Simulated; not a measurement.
# H14N2Si4Sn: single points with varied inputs

Aim: run H14N2Si4Sn under a spread of inputs, and see what each costs and gives.

Program: an electronic-structure code, Gaussian basis. Level of theory: the settings change from run to run. These are calculated values, not measurements.

1 further run of the same task is left out (for a known fault of the program). Runs told in other sessions of the task aren't counted.

### Step 1. The relaxed structure

The structure was relaxed beforehand with PBE0-D4 in a triple-zeta def2 set. Sn takes a core potential in def2 sets; no spin-orbit term is included.

SMILES `[SiH3][N]([SiH3])[SnH2][N]([SiH3])[SiH3]`, 21 atoms, charge 0, spin multiplicity 1.

Atoms are counted from 1 here; the program's logs count them from 0.

Bond lengths: Si1–N2 1.727 Å, Si1–H8 1.488 Å, Si1–H9 1.489 Å, Si1–H10 1.490 Å, N2–Si3 1.730 Å, N2–Sn4 2.034 Å, Si3–H11 1.490 Å, Si3–H12 1.488 Å, Si3–H13 1.489 Å, Sn4–N5 2.034 Å, Sn4–H14 1.701 Å, Sn4–H15 1.701 Å, N5–Si6 1.727 Å, N5–Si7 1.730 Å, Si6–H16 1.489 Å, Si6–H17 1.490 Å, Si6–H18 1.488 Å, Si7–H19 1.490 Å and more. Angles: N2–Si1–H8 109.9°, N2–Si1–H9 109.2°, N2–Si1–H10 112.5°, H8–Si1–H9 109.6°, H8–Si1–H10 107.7°, H9–Si1–H10 107.9°, Si1–N2–Si3 120.8°, Si1–N2–Sn4 121.8°, Si3–N2–Sn4 117.2°, N2–Si3–H11 108.0°, N2–Si3–H12 112.4°, N2–Si3–H13 111.0°, H11–Si3–H12 108.5°, H11–Si3–H13 109.0°, H12–Si3–H13 107.9°, N2–Sn4–N5 103.7°, N2–Sn4–H14 106.8°, N2–Sn4–H15 110.9° and more.

### Step 2. wB97X/def2-TZVP

Options: density fitting with def2-universal-jkfit, a point charge of -1.00 e beside it, the search for lower states set to off.

Input file in.yaml:

```yaml
crystal:
  periodic: [false, false, false]
  atoms:
    - {symbol: Si, position_ang: [1.457518, -2.208456, -1.502132]}
    - {symbol: N, position_ang: [0.270105, -0.977794, -1.262509]}
    - {symbol: Si, position_ang: [0.259874, 0.446056, -2.244911]}
    - {symbol: Sn, position_ang: [-1.075889, -1.067924, 0.260081]}
    - {symbol: N, position_ang: [-0.669356, 0.591811, 1.363174]}
    - {symbol: Si, position_ang: [-1.840487, 1.837847, 1.604122]}
    - {symbol: Si, position_ang: [0.948590, 0.774213, 1.948272]}
    - {symbol: H, position_ang: [1.804787, -2.838100, -0.199401]}
    - {symbol: H, position_ang: [2.676926, -1.600744, -2.102960]}
    - {symbol: H, position_ang: [0.985637, -3.287669, -2.414400]}
    - {symbol: H, position_ang: [-1.012359, 1.176284, -1.984601]}
    - {symbol: H, position_ang: [1.396519, 1.355447, -1.936750]}
    - {symbol: H, position_ang: [0.331840, 0.097440, -3.690638]}
    - {symbol: H, position_ang: [-0.727784, -2.480914, 1.140958]}
    - {symbol: H, position_ang: [-2.664477, -0.898765, -0.323123]}
    - {symbol: H, position_ang: [-1.153529, 3.157929, 1.659859]}
    - {symbol: H, position_ang: [-2.603311, 1.666304, 2.872243]}
    - {symbol: H, position_ang: [-2.817739, 1.832364, 0.482088]}
    - {symbol: H, position_ang: [1.626420, -0.549007, 1.854995]}
    - {symbol: H, position_ang: [0.951409, 1.223865, 3.367684]}
    - {symbol: H, position_ang: [1.730806, 1.760511, 1.154851]}
basis:
  gaussian: {orbitals: def2-TZVP, fitting: {mean_field: def2-universal-jkfit}, point_charges: [{charge: -1.00, position_ang: [5.193, -0.440, -0.555]}]}
hamiltonian: {xc: {name: wB97X}}
scf: {lower_state_search: off}
```

Started as:

```
> dft run in.yaml --threads 4 --pin off --events-out ev --progress --plain --max-ram 41984MiB --backend cuda --devices 0, --max-vram 37GiB
```

Standard output, shortened:

```text
Functional definition: wB97X
  name "wB97X"
  cite "Chai & Head-Gordon, J. Chem. Phys. 128, 084106 (2008) doi:10.1063/1.2834918"
  cite "Becke, J. Chem. Phys. 107, 8554 (1997) doi:10.1063/1.475007"
[...]
  # The coefficients of nought are those of the uniform gas.
[...]
      + exact_x_lr(omega)
[...]
      + integral(e_c_pw_opposite_spin*poly(b97_u_opposite, 1, cos1, cos2, cos3, cos4))
[...]
1136 factors; integrals over basis functions are off by at most 5.9e-1 eV
1136 factors; integrals over basis functions are off by at most 4.4e-7 eV
[...]
mean field -40554.76755335 eV, -1490.3602185769 hartree, gradient 4.2e-6 eV, S^2 0.000000; 0 other end points of the search recorded, 0 dependent functions left out
reference -40554.76749332 eV, -1490.3602163706 hartree; 53, 53 occupied and 291, 291 virtual orbitals, 1136 factors
Total energy: -40554.76749332 eV, -1490.3602163706 hartree
Checks for a lower state left out: stability, starts, cluster_reference, orbital_swaps, neighbouring_geometries, increment
```

It took 2.3 s on 1 × H100 (card shared with other runs) with 4 threads of AMD EPYC 7R13, shared host; peak host memory 1.1 GiB.

### Step 3. MP2/x2c-TZVPPall

This run has charge +1, multiplicity 2, correlated electrons set to all, the search for lower states set to off.

Changes to in.yaml since step 2:

```diff
@@ -25,4 +25,8 @@
 basis:
-  gaussian: {orbitals: def2-TZVP, fitting: {mean_field: def2-universal-jkfit}, point_charges: [{charge: -1.00, position_ang: [5.193, -0.440, -0.555]}]}
-hamiltonian: {xc: {name: wB97X}}
+  gaussian: {orbitals: x2c-TZVPPall}
+total_charge: 1
+magnetization: {spin_polarized: true, initial_magnetization: 1}
+hamiltonian: {xc: {name: HF}}
+correlation: {method: mp2, electrons: all}
 scf: {lower_state_search: off}
+output: {forces: true}
```

Launched as before.

Standard output, shortened:

```text
Functional definition: HF
  name "HF"
  cite "Fock, Z. Phys. 61, 126 (1930) doi:10.1007/BF01340294"
  parent pbe
[...]
2980 factors; integrals over basis functions are off by at most 1.3e-3 eV
[...]
mean field -202698.35726676 eV, -7449.0272356721 hartree, gradient 2.3e-6 eV, S^2 0.763989; 0 other end points of the search recorded, 0 dependent functions left out
reference -202698.35726676 eV, -7449.0272356721 hartree; 67, 66 occupied and 419, 420 virtual orbitals, 2980 factors
second order -54.82003417 eV of doubles, -0.00000000 eV of singles
[...]
Total energy: -202753.17730092 eV, -7451.0418347694 hartree
Relativity: scalar
Atom 0 at     1.457518    -2.208456    -1.502132 Å, force     2.658807    -2.162370    -0.227994 eV/Å
Atom 1 at     0.270105    -0.977794    -1.262509 Å, force     0.016069    -0.125507    -0.220827 eV/Å
[...]
Atom 12 at     0.331840     0.097440    -3.690638 Å, force     0.055627    -0.357354     0.482137 eV/Å
Atom 13 at    -0.727784    -2.480914     1.140958 Å, force     0.087581     0.415823    -0.483699 eV/Å
Atom 14 at    -2.664477    -0.898765    -0.323123 Å, force     0.644561    -0.081202    -0.118135 eV/Å
Atom 15 at    -1.153529     3.157929     1.659859 Å, force    -0.022628    -0.377150    -0.062217 eV/Å
Atom 16 at    -2.603311     1.666304     2.872243 Å, force     0.270255    -0.096636    -0.310412 eV/Å
Atom 17 at    -2.817739     1.832364     0.482088 Å, force     0.267063    -0.108111     0.141844 eV/Å
Atom 18 at     1.626420    -0.549007     1.854995 Å, force    -0.185553     0.129923    -0.146496 eV/Å
Atom 19 at     0.951409     1.223865     3.367684 Å, force    -0.074326    -0.129696    -0.381462 eV/Å
Atom 20 at     1.730806     1.760511     1.154851 Å, force    -0.210962    -0.242636     0.033458 eV/Å
Dipole moment:     0.347519    -0.549738    -0.942610 e Å
Checks for a lower state left out: starts, cluster_reference, orbital_swaps, neighbouring_geometries, increment
```

Run time: 20 s. Hardware: 1 × H100 (card shared with other runs) with 4 threads of AMD EPYC 7R13, shared host; peak host memory 4 GiB.

Largest force 3.435 eV/Å, ⟨S²⟩ 0.764.

### Step 4. PBEsol/def2-SVP

This run has charge -1, multiplicity 2, restricted open-shell orbitals, the search for lower states set to full.

Changes to in.yaml since step 3:

```diff
@@ -25,8 +25,7 @@
 basis:
-  gaussian: {orbitals: x2c-TZVPPall}
-total_charge: 1
-magnetization: {spin_polarized: true, initial_magnetization: 1}
-hamiltonian: {xc: {name: HF}}
-correlation: {method: mp2, electrons: all}
-scf: {lower_state_search: off}
+  gaussian: {orbitals: def2-SVP}
+total_charge: -1
+magnetization: {spin_polarized: false, initial_magnetization: 1}
+hamiltonian: {xc: {name: PBEsol}}
+scf: {lower_state_search: full}
 output: {forces: true}
```

Started as:

```
> dft run in.yaml --threads 4 --pin off --events-out ev --progress --plain --max-ram 41984MiB --backend cpu
```

Standard output, shortened:

```text
Functional definition: PBEsol
  name "PBEsol"
  cite "Perdew et al., Phys. Rev. Lett. 100, 136406 (2008) doi:10.1103/PhysRevLett.100.136406"
  cite "Perdew, Burke & Ernzerhof, Phys. Rev. Lett. 77, 3865 (1996) doi:10.1103/PhysRevLett.77.3865"
  parent pbesol
[...]
2231 factors; their error is unknown
[...]
mean field -40439.62994560 eV, -1486.1289895352 hartree, gradient 1.3e-5 eV, S^2 0.750000; 13 other end points of the search recorded, 0 dependent functions left out
[...]
reference -40439.63000709 eV, -1486.1289917947 hartree; 54, 53 occupied and 142, 143 virtual orbitals, 2231 factors
Total energy: -40439.63000709 eV, -1486.1289917947 hartree
Atom 0 at     1.457518    -2.208456    -1.502132 Å, force     0.002659     0.309247    -0.388050 eV/Å
Atom 1 at     0.270105    -0.977794    -1.262509 Å, force     0.457841    -0.325618    -0.812857 eV/Å
[...]
Atom 11 at     1.396519     1.355447    -1.936750 Å, force     0.372963     0.360101     0.005185 eV/Å
Atom 12 at     0.331840     0.097440    -3.690638 Å, force     0.019857     0.005574    -0.541204 eV/Å
Atom 13 at    -0.727784    -2.480914     1.140958 Å, force    -0.299959    -0.729124     0.288774 eV/Å
Atom 14 at    -2.664477    -0.898765    -0.323123 Å, force    -0.760429    -0.347843    -0.047711 eV/Å
Atom 15 at    -1.153529     3.157929     1.659859 Å, force    -0.018086     0.576789     0.016295 eV/Å
Atom 16 at    -2.603311     1.666304     2.872243 Å, force    -0.378891     0.091964     0.435379 eV/Å
Atom 17 at    -2.817739     1.832364     0.482088 Å, force    -0.312305    -0.034531    -0.431592 eV/Å
Atom 18 at     1.626420    -0.549007     1.854995 Å, force     0.200540    -0.453497    -0.076537 eV/Å
Atom 19 at     0.951409     1.223865     3.367684 Å, force     0.131425     0.154560     0.499873 eV/Å
Atom 20 at     1.730806     1.760511     1.154851 Å, force     0.339429     0.345527    -0.185813 eV/Å
Dipole moment:    -0.339002    -0.344691     0.073121 e Å
```

Run time: 32 s. Hardware: 4 threads of AMD EPYC 7R13, shared host; peak memory 1.1 GiB.

Largest force 0.994 eV/Å.

### Step 5. BHLYP/def2-TZVPD

Set apart from the defaults: charge -1, multiplicity 2, coordinates scaled by 1.05, D3(BJ) with three-body dispersion.

Input file in.yaml:

```yaml
crystal:
  periodic: [false, false, false]
  atoms:
    - {symbol: Si, position_ang: [1.530394, -2.318879, -1.577238]}
    - {symbol: N, position_ang: [0.283611, -1.026684, -1.325635]}
    - {symbol: Si, position_ang: [0.272868, 0.468359, -2.357156]}
    - {symbol: Sn, position_ang: [-1.129684, -1.121320, 0.273085]}
    - {symbol: N, position_ang: [-0.702823, 0.621402, 1.431333]}
    - {symbol: Si, position_ang: [-1.932511, 1.929739, 1.684328]}
    - {symbol: Si, position_ang: [0.996020, 0.812924, 2.045686]}
    - {symbol: H, position_ang: [1.895027, -2.980005, -0.209371]}
    - {symbol: H, position_ang: [2.810772, -1.680781, -2.208108]}
    - {symbol: H, position_ang: [1.034919, -3.452052, -2.535120]}
    - {symbol: H, position_ang: [-1.062977, 1.235099, -2.083831]}
    - {symbol: H, position_ang: [1.466345, 1.423219, -2.033588]}
    - {symbol: H, position_ang: [0.348432, 0.102312, -3.875170]}
    - {symbol: H, position_ang: [-0.764173, -2.604960, 1.198006]}
    - {symbol: H, position_ang: [-2.797701, -0.943703, -0.339279]}
    - {symbol: H, position_ang: [-1.211206, 3.315825, 1.742852]}
    - {symbol: H, position_ang: [-2.733477, 1.749619, 3.015855]}
    - {symbol: H, position_ang: [-2.958626, 1.923982, 0.506192]}
    - {symbol: H, position_ang: [1.707741, -0.576457, 1.947745]}
    - {symbol: H, position_ang: [0.998979, 1.285058, 3.536068]}
    - {symbol: H, position_ang: [1.817346, 1.848536, 1.212594]}
basis:
  gaussian: {orbitals: def2-TZVPD}
total_charge: -1
magnetization: {spin_polarized: true, initial_magnetization: 1}
hamiltonian: {xc: {name: BHLYP}, dispersion: d3bjatm}
```

Started as:

```
> dft run in.yaml --threads 4 --pin off --events-out ev --progress --plain --max-ram 41984MiB --backend cuda --devices 0, --max-vram 37GiB
```

Standard output:

```text
Functional definition: BHLYP
  name "BHLYP"
  cite "Becke, J. Chem. Phys. 98, 1372 (1993) doi:10.1063/1.464304"
  cite "Becke, Phys. Rev. A 38, 3098 (1988) doi:10.1103/PhysRevA.38.3098"
  cite "Lee, Yang & Parr, Phys. Rev. B 37, 785 (1988) doi:10.1103/PhysRevB.37.785"
  parameter a = 0.5
  exchange = (1 - a)*b88_x + a*exact_x
  correlation = lyp_c
2894 factors; their error is unknown
mean field evaluation 1: about -40542.4076 eV, gradient 4.1e1 eV
mean field evaluation 2: about -40533.0345 eV, gradient 6.0e1 eV
mean field evaluation 4: about -40549.0331 eV, gradient 2.8e0 eV
mean field evaluation 8: about -40549.0748 eV, gradient 1.9e-1 eV
mean field evaluation 16: about -40549.2808 eV, gradient 1.0e-2 eV
mean field evaluation 32: about -40549.2808 eV, gradient 3.7e-5 eV
mean field -40549.28076993 eV, -1490.1585830052 hartree, gradient 1.2e-5 eV, S^2 0.753957; 6 other end points of the search recorded, 0 dependent functions left out
reference -40549.28106096 eV, -1490.1585937005 hartree; 54, 53 occupied and 374, 375 virtual orbitals, 2894 factors
Total energy: -40550.34724303 eV, -1490.1977751687 hartree
```

Run time: 10 s. Hardware: 1 × H100 (card shared with other runs) with 4 threads of AMD EPYC 7R13, shared host; peak host memory 1.2 GiB.

⟨S²⟩ 0.754.

(Continued in part 2 of 2.)
